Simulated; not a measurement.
# CH₄NOSb: one molecule under many settings

How do the results and run time of CH₄NOSb respond when the settings are drawn wide?

Computed with an electronic-structure code, Gaussian basis. Level: the settings change from run to run.

## 1. The relaxed structure

The geometry comes from an earlier relaxation with PBE0-D4 in a triple-zeta def2 set; it is a stationary point, not always the lowest conformer. Sb takes a core potential in def2 sets; no spin-orbit term is included.

SMILES `C=[N][SbH][OH]`, 8 atoms, charge 0, spin multiplicity 1.

Atoms are counted from 1 here; the program's logs count them from 0.

Bond lengths: C1–N2 1.259 Å, C1–H5 1.097 Å, C1–H6 1.099 Å, N2–Sb3 2.050 Å, Sb3–O4 1.976 Å, Sb3–H7 1.712 Å, O4–H8 0.960 Å. Angles: N2–C1–H5 119.0°, N2–C1–H6 124.8°, H5–C1–H6 116.2°, C1–N2–Sb3 119.8°, N2–Sb3–O4 98.6°, N2–Sb3–H7 91.0°, O4–Sb3–H7 92.4°, Sb3–O4–H8 111.0°.

Coordinates:

```
C    -0.7660    1.2061    0.3758
N     0.4916    1.1678    0.4113
Sb    1.4640   -0.6210    0.1702
O    -0.0633   -1.7054   -0.4599
H    -1.2734    2.1673    0.5253
H    -1.4152    0.3389    0.1907
H     1.9141   -0.1962   -1.4260
H    -0.2596   -2.4146    0.1570
```

## 2. revPBE/def2-mTZVP

This run has charge -1, multiplicity 2, finite nuclei.

in.yaml reads:

```yaml
crystal:
  periodic: [false, false, false]
  atoms:
    - {symbol: C, position_ang: [-0.765969, 1.206095, 0.375760]}
    - {symbol: N, position_ang: [0.491589, 1.167785, 0.411294]}
    - {symbol: Sb, position_ang: [1.463977, -0.620985, 0.170198]}
    - {symbol: O, position_ang: [-0.063325, -1.705384, -0.459900]}
    - {symbol: H, position_ang: [-1.273390, 2.167282, 0.525303]}
    - {symbol: H, position_ang: [-1.415181, 0.338904, 0.190705]}
    - {symbol: H, position_ang: [1.914086, -0.196204, -1.426032]}
    - {symbol: H, position_ang: [-0.259586, -2.414593, 0.156973]}
basis:
  gaussian: {orbitals: def2-mTZVP, nuclear_model: gaussian}
total_charge: -1
magnetization: {spin_polarized: true, initial_magnetization: 1}
hamiltonian: {xc: {name: revPBE}}
output: {forces: true}
```

Command:

```
> dft run in.yaml --threads 2 --pin off --events-out ev --progress --plain --max-ram 4352MiB
```

What it wrote, shortened:

```text
Functional definition: revPBE
  name "revPBE"
  cite "Zhang & Yang, Phys. Rev. Lett. 80, 890 (1998) doi:10.1103/PhysRevLett.80.890"
  cite "Perdew, Burke & Ernzerhof, Phys. Rev. Lett. 77, 3865 (1996) doi:10.1103/PhysRevLett.77.3865"
[...]
1022 factors; their error is unknown
[...]
mean field -11176.83385871 eV, -410.7410683776 hartree, gradient 6.1e-6 eV, S^2 0.751962; 6 other end points of the search recorded, 0 dependent functions left out
[...]
reference -11176.83391426 eV, -410.7410704191 hartree; 25, 24 occupied and 85, 86 virtual orbitals, 1022 factors
Total energy: -11176.83391426 eV, -410.7410704191 hartree
Atom 0 at    -0.765969     1.206095     0.375760 Å, force    -1.126866    -0.088812     0.203645 eV/Å
Atom 1 at     0.491589     1.167785     0.411294 Å, force     0.840753     1.300031    -0.416488 eV/Å
Atom 2 at     1.463977    -0.620985     0.170198 Å, force     3.141534    -0.368278     2.013967 eV/Å
Atom 3 at    -0.063325    -1.705384    -0.459900 Å, force    -2.119746    -0.331231    -2.264059 eV/Å
Atom 4 at    -1.273390     2.167282     0.525303 Å, force    -0.358554     0.460367     0.155390 eV/Å
Atom 5 at    -1.415181     0.338904     0.190705 Å, force    -0.342554    -0.317893    -0.043994 eV/Å
Atom 6 at     1.914086    -0.196204    -1.426032 Å, force     0.019675     0.137269    -0.626823 eV/Å
Atom 7 at    -0.259586    -2.414593     0.156973 Å, force    -0.054243    -0.791453     0.978362 eV/Å
Dipole moment:    -0.064202    -0.052486     0.088743 e Å
```

Wall time 7.5 s (2 threads of Arm Neoverse V2, shared host).

Largest force 3.750 eV/Å, ⟨S²⟩ 0.752.

## 3. wB97X/def2-SVP

Set apart from the defaults: a grid of angular degree 23, finite nuclei, relativity set to none, the search for lower states set to off.

in.yaml, as its differences from that of step 2:

```diff
@@ -12,6 +12,5 @@
 basis:
-  gaussian: {orbitals: def2-mTZVP, nuclear_model: gaussian}
-total_charge: -1
-magnetization: {spin_polarized: true, initial_magnetization: 1}
-hamiltonian: {xc: {name: revPBE}}
+  gaussian: {orbitals: def2-SVP, final_grid: {core_spheres: 8, valence_spheres: 7, degree: 23}, nuclear_model: gaussian}
+hamiltonian: {xc: {name: wB97X}, pseudopotentials: {relativity: none}}
+scf: {lower_state_search: off}
 output: {forces: true}
```

The command is unchanged.

What it wrote, shortened:

```text
Functional definition: wB97X
  name "wB97X"
  cite "Chai & Head-Gordon, J. Chem. Phys. 128, 084106 (2008) doi:10.1063/1.2834918"
  cite "Becke, J. Chem. Phys. 107, 8554 (1997) doi:10.1063/1.475007"
[...]
  # The coefficients of nought are those of the uniform gas.
[...]
      + exact_x_lr(omega)
[...]
      + integral(e_c_pw_opposite_spin*poly(b97_u_opposite, 1, cos1, cos2, cos3, cos4))
[...]
958 factors; integrals over basis functions are off by at most 1.4e-3 eV
236 factors; integrals over basis functions are off by at most 1.1e-5 eV
[...]
mean field -11171.97045573 eV, -410.5623416143 hartree, gradient 7.5e-6 eV, S^2 0.000000; 0 other end points of the search recorded, 0 dependent functions left out
[...]
reference -11171.97042672 eV, -410.5623405484 hartree; 24, 24 occupied and 64, 64 virtual orbitals, 958 factors
Total energy: -11171.97042672 eV, -410.5623405484 hartree
Atom 0 at    -0.765969     1.206095     0.375760 Å, force    -0.047456     0.141470     0.024130 eV/Å
Atom 1 at     0.491589     1.167785     0.411294 Å, force     0.190907     0.153285     0.072152 eV/Å
Atom 2 at     1.463977    -0.620985     0.170198 Å, force     0.628633     0.015440     0.026233 eV/Å
Atom 3 at    -0.063325    -1.705384    -0.459900 Å, force    -0.373929    -0.173077    -0.194281 eV/Å
Atom 4 at    -1.273390     2.167282     0.525303 Å, force    -0.187693     0.258437     0.032461 eV/Å
Atom 5 at    -1.415181     0.338904     0.190705 Å, force    -0.176049    -0.294954    -0.068474 eV/Å
Atom 6 at     1.914086    -0.196204    -1.426032 Å, force     0.038949     0.000496     0.020765 eV/Å
Atom 7 at    -0.259586    -2.414593     0.156973 Å, force    -0.073361    -0.101096     0.087013 eV/Å
Dipole moment:    -0.009216    -0.322505     0.266891 e Å
Checks for a lower state left out: stability, starts, cluster_reference, orbital_swaps, neighbouring_geometries, increment
```

It took 1.1 s on 2 threads of Arm Neoverse V2, shared host.

Largest force 0.629 eV/Å, dipole 2.01 D.

## 4. HF/def2-SVPD

Options: multiplicity 3, coordinates scaled by 1.25.

in.yaml reads:

```yaml
crystal:
  periodic: [false, false, false]
  atoms:
    - {symbol: C, position_ang: [-0.957462, 1.507618, 0.469700]}
    - {symbol: N, position_ang: [0.614487, 1.459731, 0.514117]}
    - {symbol: Sb, position_ang: [1.829971, -0.776231, 0.212748]}
    - {symbol: O, position_ang: [-0.079157, -2.131731, -0.574874]}
    - {symbol: H, position_ang: [-1.591738, 2.709102, 0.656629]}
    - {symbol: H, position_ang: [-1.768976, 0.423630, 0.238381]}
    - {symbol: H, position_ang: [2.392608, -0.245255, -1.782540]}
    - {symbol: H, position_ang: [-0.324483, -3.018241, 0.196216]}
basis:
  gaussian: {orbitals: def2-SVPD}
magnetization: {spin_polarized: true, initial_magnetization: 2}
hamiltonian: {xc: {name: HF}}
```

Same command.

What it wrote, shortened:

```text
Functional definition: HF
  name "HF"
  cite "Fock, Z. Phys. 61, 126 (1930) doi:10.1007/BF01340294"
  parent pbe
[...]
1425 factors; their error is unknown
[...]
mean field -11110.45941975 eV, -408.3018527360 hartree, gradient 2.7e-6 eV, S^2 3.507123; 9 other end points of the search recorded, 0 dependent functions left out
reference -11110.45941975 eV, -408.3018527360 hartree; 25, 23 occupied and 102, 104 virtual orbitals, 1425 factors
Total energy: -11110.45941975 eV, -408.3018527360 hartree
```

It took 26 s on 2 threads of Arm Neoverse V2, shared host; peak memory 0.53 GiB.

⟨S²⟩ 3.507. The spin excess of 1.51 shows a contaminated determinant.

## 5. wPBEh/x2c-TZVPPall

This run has multiplicity 3, finite nuclei, the search for lower states set to full.

in.yaml reads:

```yaml
crystal:
  periodic: [false, false, false]
  atoms:
    - {symbol: C, position_ang: [-0.765969, 1.206095, 0.375760]}
    - {symbol: N, position_ang: [0.491589, 1.167785, 0.411294]}
    - {symbol: Sb, position_ang: [1.463977, -0.620985, 0.170198]}
    - {symbol: O, position_ang: [-0.063325, -1.705384, -0.459900]}
    - {symbol: H, position_ang: [-1.273390, 2.167282, 0.525303]}
    - {symbol: H, position_ang: [-1.415181, 0.338904, 0.190705]}
    - {symbol: H, position_ang: [1.914086, -0.196204, -1.426032]}
    - {symbol: H, position_ang: [-0.259586, -2.414593, 0.156973]}
basis:
  gaussian: {orbitals: x2c-TZVPPall, nuclear_model: gaussian}
magnetization: {spin_polarized: true, initial_magnetization: 2}
hamiltonian: {xc: {name: wPBEh}}
scf: {lower_state_search: full}
output: {forces: true}
```

The command is unchanged.

What it wrote, shortened:

```text
Functional definition: wPBEh
  name "wPBEh"
  cite "Heyd, Scuseria & Ernzerhof, J. Chem. Phys. 118, 8207 (2003) doi:10.1063/1.1564060"
  cite "Krukau, Vydrov, Izmaylov & Scuseria, J. Chem. Phys. 125, 224106 (2006) doi:10.1063/1.2404663"
  cite "Heyd & Scuseria, J. Chem. Phys. 120, 7274 (2004) doi:10.1063/1.1668634"
  cite "Ernzerhof & Perdew, J. Chem. Phys. 109, 3313 (1998) doi:10.1063/1.476928"
  cite "Perdew, Burke & Ernzerhof, Phys. Rev. Lett. 77, 3865 (1996) doi:10.1103/PhysRevLett.77.3865"
  parent pbe
[...]
1333 factors; their error is unknown
98 factors; integrals over basis functions are off by at most 3.4e-7 eV
[...]
mean field -180973.64235373 eV, -6650.6586881589 hartree, gradient 4.9e-5 eV, S^2 2.008166; 14 other end points of the search recorded, 0 dependent functions left out
[...]
reference -180973.64239006 eV, -6650.6586894939 hartree; 39, 37 occupied and 170, 172 virtual orbitals, 1333 factors
Total energy: -180973.64239006 eV, -6650.6586894939 hartree
Relativity: scalar
Atom 0 at    -0.765969     1.206095     0.375760 Å, force    -4.946371     1.434512     0.099333 eV/Å
Atom 1 at     0.491589     1.167785     0.411294 Å, force     3.708876    -1.442405    -0.085085 eV/Å
Atom 2 at     1.463977    -0.620985     0.170198 Å, force     0.727156    -0.156942     0.194338 eV/Å
Atom 3 at    -0.063325    -1.705384    -0.459900 Å, force     0.093552     0.158963     0.004121 eV/Å
Atom 4 at    -1.273390     2.167282     0.525303 Å, force    -0.017558    -0.261884     0.025365 eV/Å
Atom 5 at    -1.415181     0.338904     0.190705 Å, force     0.345119     0.219492    -0.032564 eV/Å
Atom 6 at     1.914086    -0.196204    -1.426032 Å, force     0.084117    -0.072825    -0.252336 eV/Å
Atom 7 at    -0.259586    -2.414593     0.156973 Å, force     0.005110     0.121088     0.046827 eV/Å
Dipole moment:     0.285045    -0.376479     0.248645 e Å
```

It took 80 s on 2 threads of Arm Neoverse V2, shared host; peak memory 1.3 GiB.

Largest force 5.151 eV/Å, dipole 2.56 D, ⟨S²⟩ 2.008.

## 6. B3LYP5/def2-TZVPD

Set apart from the defaults: multiplicity 3, a point charge of 2.00 e beside it.

in.yaml, as its differences from that of step 5:

```diff
@@ -12,6 +12,4 @@
 basis:
-  gaussian: {orbitals: x2c-TZVPPall, nuclear_model: gaussian}
+  gaussian: {orbitals: def2-TZVPD, point_charges: [{charge: 2.00, position_ang: [6.571, 0.530, -0.671]}]}
 magnetization: {spin_polarized: true, initial_magnetization: 2}
-hamiltonian: {xc: {name: wPBEh}}
-scf: {lower_state_search: full}
-output: {forces: true}
+hamiltonian: {xc: {name: B3LYP5}}
```

Same command.

What it wrote, shortened:

```text
Functional definition: B3LYP5
  name "B3LYP5"
  cite "Stephens, Devlin, Chabalowski & Frisch, J. Phys. Chem. 98, 11623 (1994) doi:10.1021/j100096a001"
  cite "Becke, Phys. Rev. A 38, 3098 (1988) doi:10.1103/PhysRevA.38.3098"
  cite "Lee, Yang & Parr, Phys. Rev. B 37, 785 (1988) doi:10.1103/PhysRevB.37.785"
  cite "Vosko, Wilk & Nusair, Can. J. Phys. 58, 1200 (1980) doi:10.1139/p80-159"
[...]
1224 factors; their error is unknown
[...]
mean field -11173.51383236 eV, -410.6190596595 hartree, gradient 3.2e-5 eV, S^2 2.010943; 3 other end points of the search recorded, 0 dependent functions left out
reference -11173.51414957 eV, -410.6190713166 hartree; 25, 23 occupied and 181, 183 virtual orbitals, 1224 factors
Total energy: -11173.51414957 eV, -410.6190713166 hartree
```

Run time: 12 s. Hardware: 2 threads of Arm Neoverse V2, shared host; peak memory 0.6 GiB.

⟨S²⟩ 2.011.

## 7. CAM-B3LYP/def2-mTZVP

Options: multiplicity 3, atoms shaken by 0.08 Å.

in.yaml reads:

```yaml
crystal:
  periodic: [false, false, false]
  atoms:
    - {symbol: C, position_ang: [-0.786128, 1.004031, 0.346078]}
    - {symbol: N, position_ang: [0.415301, 1.141001, 0.458906]}
    - {symbol: Sb, position_ang: [1.446049, -0.646983, 0.060064]}
    - {symbol: O, position_ang: [-0.008333, -1.760933, -0.399297]}
    - {symbol: H, position_ang: [-1.293679, 2.221864, 0.558272]}
    - {symbol: H, position_ang: [-1.559496, 0.557086, 0.306088]}
    - {symbol: H, position_ang: [1.906206, -0.105135, -1.423074]}
    - {symbol: H, position_ang: [-0.421133, -2.303332, 0.004939]}
basis:
  gaussian: {orbitals: def2-mTZVP}
magnetization: {spin_polarized: true, initial_magnetization: 2}
hamiltonian: {xc: {name: CAM-B3LYP}}
output: {forces: true}
```

The command is unchanged.

What it wrote, shortened:

```text
Functional definition: CAM-B3LYP
  name "CAM-B3LYP"
  cite "Yanai, Tew & Handy, Chem. Phys. Lett. 393, 51 (2004) doi:10.1016/j.cplett.2004.06.011"
  cite "Iikura, Tsuneda, Yanai & Hirao, J. Chem. Phys. 115, 3540 (2001) doi:10.1063/1.1383587"
  cite "Becke, Phys. Rev. A 38, 3098 (1988) doi:10.1103/PhysRevA.38.3098"
  cite "Lee, Yang & Parr, Phys. Rev. B 37, 785 (1988) doi:10.1103/PhysRevB.37.785"
  cite "Vosko, Wilk & Nusair, Can. J. Phys. 58, 1200 (1980) doi:10.1139/p80-159"
[...]
  # Exact exchange under (alpha + beta erf(omega r))/r, Becke's under what is left of 1/r.
[...]
1100 factors; integrals over basis functions are off by at most 9.0e-4 eV
306 factors; integrals over basis functions are off by at most 1.4e-5 eV
[...]
mean field -11167.93962017 eV, -410.4142111400 hartree, gradient 3.0e-5 eV, S^2 2.013610; 4 other end points of the search recorded, 0 dependent functions left out
[...]
reference -11167.93974236 eV, -410.4142156302 hartree; 25, 23 occupied and 85, 87 virtual orbitals, 1100 factors
Total energy: -11167.93974236 eV, -410.4142156302 hartree
Atom 0 at    -0.786128     1.004031     0.346078 Å, force     1.254779     9.840454     0.088875 eV/Å
Atom 1 at     0.415301     1.141001     0.458906 Å, force     6.352295    -1.435658     0.904502 eV/Å
Atom 2 at     1.446049    -0.646983     0.060064 Å, force     1.821691     0.890663     2.329367 eV/Å
Atom 3 at    -0.008333    -1.760933    -0.399297 Å, force     7.143103    10.690669   -10.052769 eV/Å
Atom 4 at    -1.293679     2.221864     0.558272 Å, force     1.020007    -1.980682    -0.599809 eV/Å
Atom 5 at    -1.559496     0.557086     0.306088 Å, force    -9.333495    -6.816264    -0.219921 eV/Å
Atom 6 at     1.906206    -0.105135    -1.423074 Å, force    -0.024759     0.005843    -1.453889 eV/Å
Atom 7 at    -0.421133    -2.303332     0.004939 Å, force    -8.233620   -11.195024     9.003644 eV/Å
Dipole moment:     0.173583    -0.446133     0.113773 e Å
```

It took 7 s on 2 threads of Arm Neoverse V2, shared host.

Largest force 16.559 eV/Å, dipole 2.36 D, ⟨S²⟩ 2.014.

## 8. B2GP-PLYP/x2c-TZVPPall

This run has atoms shaken by 0.08 Å.

in.yaml reads:

```yaml
crystal:
  periodic: [false, false, false]
  atoms:
    - {symbol: C, position_ang: [-0.715659, 1.337337, 0.435366]}
    - {symbol: N, position_ang: [0.505521, 1.130109, 0.511781]}
    - {symbol: Sb, position_ang: [1.488955, -0.645135, 0.054578]}
    - {symbol: O, position_ang: [-0.100310, -1.763380, -0.425410]}
    - {symbol: H, position_ang: [-1.415012, 2.037618, 0.502427]}
    - {symbol: H, position_ang: [-1.459313, 0.323537, 0.131987]}
    - {symbol: H, position_ang: [1.880463, 0.000797, -1.427993]}
    - {symbol: H, position_ang: [-0.286173, -2.418521, 0.178802]}
basis:
  gaussian: {orbitals: x2c-TZVPPall}
hamiltonian: {xc: {name: B2GP-PLYP}}
```

The command is unchanged.

What it wrote, shortened:

```text
Functional definition: B2GP-PLYP
  name "B2GP-PLYP"
  cite "Karton, Tarnopolsky, Lamère, Schatz & Martin, J. Phys. Chem. A 112, 12868 (2008) doi:10.1021/jp801805p"
  cite "Becke, Phys. Rev. A 38, 3098 (1988) doi:10.1103/PhysRevA.38.3098"
  cite "Lee, Yang & Parr, Phys. Rev. B 37, 785 (1988) doi:10.1103/PhysRevB.37.785"
[...]
1457 factors; integrals over basis functions are off by at most 9.3e-4 eV
[...]
mean field -180957.73022924 eV, -6650.0739283697 hartree, gradient 4.5e-6 eV, S^2 0.000000; 0 other end points of the search recorded, 0 dependent functions left out
21 core orbitals not correlated: weight in the atoms' cores, before any rotation towards them, 1.000 or more for the frozen orbitals, at most 0.000 for the correlated occupied ones
reference -180957.73034427 eV, -6650.0739325969 hartree; 17, 17 occupied and 171, 171 virtual orbitals, 1457 factors
second order -30.49194661 eV of doubles, -0.00000000 eV of singles
Total energy: -180968.70744505 eV, -6650.4773336099 hartree
Relativity: scalar
```

Wall time 9 s (2 threads of Arm Neoverse V2, shared host); peak memory 0.56 GiB.

## 9. LC-wPBE/def2-TZVP

Set apart from the defaults: multiplicity 3.

in.yaml reads:

```yaml
crystal:
  periodic: [false, false, false]
  atoms:
    - {symbol: C, position_ang: [-0.765969, 1.206095, 0.375760]}
    - {symbol: N, position_ang: [0.491589, 1.167785, 0.411294]}
    - {symbol: Sb, position_ang: [1.463977, -0.620985, 0.170198]}
    - {symbol: O, position_ang: [-0.063325, -1.705384, -0.459900]}
    - {symbol: H, position_ang: [-1.273390, 2.167282, 0.525303]}
    - {symbol: H, position_ang: [-1.415181, 0.338904, 0.190705]}
    - {symbol: H, position_ang: [1.914086, -0.196204, -1.426032]}
    - {symbol: H, position_ang: [-0.259586, -2.414593, 0.156973]}
basis:
  gaussian: {orbitals: def2-TZVP}
magnetization: {spin_polarized: true, initial_magnetization: 2}
hamiltonian: {xc: {name: LC-wPBE}}
output: {forces: true}
```

The command is unchanged.

What it wrote, shortened:

```text
Functional definition: LC-wPBE
  name "LC-wPBE"
  cite "Vydrov & Scuseria, J. Chem. Phys. 125, 234109 (2006) doi:10.1063/1.2409292"
  cite "Heyd & Scuseria, J. Chem. Phys. 120, 7274 (2004) doi:10.1063/1.1668634"
  cite "Ernzerhof & Perdew, J. Chem. Phys. 109, 3313 (1998) doi:10.1063/1.476928"
  cite "Perdew, Burke & Ernzerhof, Phys. Rev. Lett. 77, 3865 (1996) doi:10.1103/PhysRevLett.77.3865"
  parent pbe
[...]
1045 factors; their error is unknown
340 factors; integrals over basis functions are off by at most 2.2e-5 eV
[...]
mean field -11172.35806548 eV, -410.5765860103 hartree, gradient 4.0e-6 eV, S^2 2.008392; 2 other end points of the search recorded, 0 dependent functions left out
[...]
reference -11172.35806549 eV, -410.5765860105 hartree; 25, 23 occupied and 142, 144 virtual orbitals, 1045 factors
Total energy: -11172.35806549 eV, -410.5765860105 hartree
Atom 0 at    -0.765969     1.206095     0.375760 Å, force    -5.372551     1.536021     0.132562 eV/Å
Atom 1 at     0.491589     1.167785     0.411294 Å, force     4.150640    -1.888123    -0.072247 eV/Å
Atom 2 at     1.463977    -0.620985     0.170198 Å, force     0.286455     0.100908    -0.345194 eV/Å
Atom 3 at    -0.063325    -1.705384    -0.459900 Å, force     0.483855     0.476058     0.153740 eV/Å
Atom 4 at    -1.273390     2.167282     0.525303 Å, force     0.036351    -0.289380    -0.024508 eV/Å
Atom 5 at    -1.415181     0.338904     0.190705 Å, force     0.445205     0.223628    -0.024080 eV/Å
Atom 6 at     1.914086    -0.196204    -1.426032 Å, force     0.014259    -0.187861     0.103425 eV/Å
Atom 7 at    -0.259586    -2.414593     0.156973 Å, force    -0.044214     0.028748     0.076302 eV/Å
Dipole moment:     0.323621    -0.390367     0.254139 e Å
```

Run time: 15 s. Hardware: 2 threads of Arm Neoverse V2, shared host; peak memory 0.47 GiB.

Largest force 5.589 eV/Å, dipole 2.72 D, ⟨S²⟩ 2.008.

## 10. All runs side by side

| level | charge | multiplicity | geometry | functions | energy (eV) | time |
| --- | --- | --- | --- | --- | --- | --- |
| revPBE/def2-mTZVP | -1 | 2 | relaxed | 110 | -11176.834 | 7.5 s |
| wB97X/def2-SVP | 0 | 1 | relaxed | 88 | -11171.970 | 1.1 s |
| HF/def2-SVPD | 0 | 3 | scaled | 127 | -11110.459 | 26 s |
| wPBEh/x2c-TZVPPall | 0 | 3 | relaxed | 209 | -180973.642 | 80 s |
| B3LYP5/def2-TZVPD | 0 | 3 | relaxed, point charge | 206 | -11173.514 | 12 s |
| CAM-B3LYP/def2-mTZVP | 0 | 3 | shaken | 110 | -11167.940 | 7 s |
| B2GP-PLYP/x2c-TZVPPall | 0 | 1 | shaken | 209 | -180968.707 | 9 s |
| LC-wPBE/def2-TZVP | 0 | 3 | relaxed | 167 | -11172.358 | 15 s |

## 11. Summary of results

| quantity | value |
| --- | --- |
| runs | 8 |
| quickest | wB97X/def2-SVP, 1.1 s |
| slowest | wPBEh/x2c-TZVPPall, 80 s |

The runs differ in state or geometry as well as level, so their energies can't be set against each other. Run time spans a factor of 70, from wB97X/def2-SVP to wPBEh/x2c-TZVPPall. The jobs differ in tasks and options as well as level. At the PBE0-D4/def2-TZVP geometry and in the same state, runs without warnings or point charges leave forces up to 0.63 eV/Å (wB97X/def2-SVP).
